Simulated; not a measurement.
# Molecular dynamics of Na2P3HO9

Input file:

```yaml
crystal:
  lattice:
    - [7.259465, 0.0, 0.0]
    - [1.806985, 7.76076, 0.0]
    - [3.593903, 0.357628, 7.178212]
  atoms:
    - { symbol: Na, position: [0.513646, 0.148791, 0.645387] }
    - { symbol: Na, position: [0.486354, 0.851209, 0.354613] }
    - { symbol: Na, position: [0.008381, 0.16746, 0.651678] }
    - { symbol: Na, position: [0.991619, 0.83254, 0.348322] }
    - { symbol: H, position: [0.468312, 0.774929, 0.002684] }
    - { symbol: H, position: [0.531688, 0.225071, 0.997316] }
    - { symbol: P, position: [0.17887, 0.549206, 0.629752] }
    - { symbol: P, position: [0.82113, 0.450794, 0.370248] }
    - { symbol: P, position: [0.22173, 0.794475, 0.840691] }
    - { symbol: P, position: [0.77827, 0.205525, 0.159309] }
    - { symbol: P, position: [0.81423, 0.79643, 0.842754] }
    - { symbol: P, position: [0.18577, 0.20357, 0.157246] }
    - { symbol: O, position: [0.724789, 0.396641, 0.237315] }
    - { symbol: O, position: [0.275211, 0.603359, 0.762685] }
    - { symbol: O, position: [0.961845, 0.834223, 0.931631] }
    - { symbol: O, position: [0.038155, 0.165777, 0.068369] }
    - { symbol: O, position: [0.921847, 0.605117, 0.765634] }
    - { symbol: O, position: [0.078153, 0.394883, 0.234366] }
    - { symbol: O, position: [0.233945, 0.665771, 0.45568] }
    - { symbol: O, position: [0.766055, 0.334229, 0.54432] }
    - { symbol: O, position: [0.773319, 0.64421, 0.373968] }
    - { symbol: O, position: [0.226681, 0.35579, 0.626032] }
    - { symbol: O, position: [0.273441, 0.775441, 0.00704] }
    - { symbol: O, position: [0.726559, 0.224559, 0.99296] }
    - { symbol: O, position: [0.303969, 0.928791, 0.68604] }
    - { symbol: O, position: [0.696031, 0.071209, 0.31396] }
    - { symbol: O, position: [0.607745, 0.778984, 0.020269] }
    - { symbol: O, position: [0.392255, 0.221016, 0.979731] }
    - { symbol: O, position: [0.799799, 0.928744, 0.692812] }
    - { symbol: O, position: [0.200201, 0.071256, 0.307188] }
basis:
  ecutwfc: 420.0
kpoints:
  mp_grid: { grid: [2, 1, 1] }
hamiltonian:
  xc: pbe
scf:
  occupations: { method: fermi_dirac, width: 0.05 }
  lower_state_search: "off"
md:
  timestep: 0.75
  n_steps: 200
  ensemble: nve
  temperature: 1800.0
  initial_velocities: maxwell_boltzmann
  seed: 989830
```

Launched with:

```bash
$ dft run input.yaml --threads 1 --pin off --max-ram 3072MiB --backend cpu --events-out ev --progress --plain --runs-dir out
```

It starts from an unrelaxed structure (largest force component 0.79 eV/Å).

Output, in part (step lines):

```
md step     0: t =     0.00 fs  T =  1800.0 K  F+E_penalty+E_count = -20742.88213960 eV  E_kin = 6.747372 eV  conserved = -20736.13476766 eV  (9 SCF iters)
md step     1: t =     0.75 fs  T =  1781.8 K  F+E_penalty+E_count = -20742.81332552 eV  E_kin = 6.679222 eV  conserved = -20736.13410325 eV  (9 SCF iters)
md step     2: t =     1.50 fs  T =  1734.0 K  F+E_penalty+E_count = -20742.63279954 eV  E_kin = 6.499898 eV  conserved = -20736.13290127 eV  (9 SCF iters)
md step     3: t =     2.25 fs  T =  1661.3 K  F+E_penalty+E_count = -20742.35874185 eV  E_kin = 6.227435 eV  conserved = -20736.13130699 eV  (9 SCF iters)
md step     4: t =     3.00 fs  T =  1570.3 K  F+E_penalty+E_count = -20742.01583463 eV  E_kin = 5.886363 eV  conserved = -20736.12947180 eV  (9 SCF iters)
md step     5: t =     3.75 fs  T =  1468.6 K  F+E_penalty+E_count = -20741.63278013 eV  E_kin = 5.505218 eV  conserved = -20736.12756218 eV  (4 SCF iters)
md step     6: t =     4.50 fs  T =  1364.2 K  F+E_penalty+E_count = -20741.23956574 eV  E_kin = 5.113797 eV  conserved = -20736.12576870 eV  (4 SCF iters)
md step     7: t =     5.25 fs  T =  1264.5 K  F+E_penalty+E_count = -20740.86438619 eV  E_kin = 4.740071 eV  conserved = -20736.12431501 eV  (4 SCF iters)
[... lines left out ...]
md step   200: t =   150.00 fs  T =   668.2 K  F+E_penalty+E_count = -20738.62893097 eV  E_kin = 2.504756 eV  conserved = -20736.12417512 eV  (8 SCF iters)
```

The steps, from the saved trajectory:

```tsv
time (fs)	T (K)	potential energy less start (eV)	conserved less start (meV/atom)
0.0	1800	0.000	0.00
4.5	1364	1.643	0.30
9.0	957	3.170	0.34
13.5	1026	2.906	0.19
18.0	1021	2.925	0.23
22.5	889	3.424	0.29
27.0	891	3.412	0.20
31.5	890	3.420	0.24
36.0	846	3.584	0.30
40.5	874	3.476	0.22
45.0	827	3.656	0.26
49.5	913	3.331	0.17
54.0	959	3.159	0.28
58.5	953	3.183	0.25
63.0	725	4.040	0.33
67.5	739	3.982	0.14
72.0	797	3.763	0.15
76.5	776	3.846	0.22
81.0	806	3.734	0.22
85.5	875	3.476	0.23
90.0	775	3.855	0.37
94.5	749	3.951	0.31
99.0	773	3.862	0.34
103.5	810	3.719	0.32
108.0	1026	2.903	0.08
112.5	1106	2.605	0.11
117.0	910	3.344	0.21
121.5	878	3.460	0.07
126.0	859	3.534	0.20
130.5	742	3.976	0.39
135.0	833	3.634	0.27
139.5	1054	2.802	0.17
144.0	1018	2.936	0.20
148.5	694	4.157	0.38
```

The run went to its last step. The conserved energy stayed within 0.43 meV per atom of its start (net change 0.35 meV per atom), so the integration is sound. The temperature averaged 0.48 of the 1800 K drawn at the start: a run that starts near a minimum puts about half its kinetic energy into the potential. A run of 0.15 ps of so small a system gives no equilibrium averages. Limits of this set-up: coarse k mesh.

Mean squared displacements from the first frame to the last, about the centre of mass: Na 0.28 Å², H 0.15 Å², P 0.12 Å², O 0.21 Å².

Last frame:

```xyz
30
Lattice="7.2595 0.0000 0.0000 1.8070 7.7608 0.0000 3.5939 0.3576 7.1782" Properties=species:S:1:pos:R:3
Na 6.368 1.448 4.968
Na 6.466 6.484 2.899
Na 3.386 1.837 4.416
Na 9.935 6.299 2.194
H 4.624 6.043 -0.099
H 8.165 2.351 7.472
P 4.596 4.670 4.375
P 8.222 3.395 2.982
P 5.808 6.701 5.854
P 6.726 1.784 1.273
P 10.030 6.230 5.747
P 2.363 1.627 1.247
O 6.815 2.994 2.197
O 5.676 5.244 5.520
O 11.414 7.011 6.350
O 0.932 1.483 0.600
O 10.407 4.788 5.193
O 2.284 3.040 1.901
O 4.408 5.433 3.053
O 8.501 2.554 4.236
O 8.145 4.914 3.041
O 5.069 3.309 4.353
O 3.131 6.331 -0.263
O 9.379 2.631 7.354
O 6.215 7.620 4.761
O 6.105 0.566 2.018
O 5.628 5.624 -0.039
O 6.935 2.067 7.268
O 9.364 7.087 4.829
O 2.784 0.497 2.155
```

Time of the run: 11 min on 1 thread of Intel(R) Xeon(R) Platinum 8559C (Emerald Rapids) (shared host), peak memory 0.83 GiB.
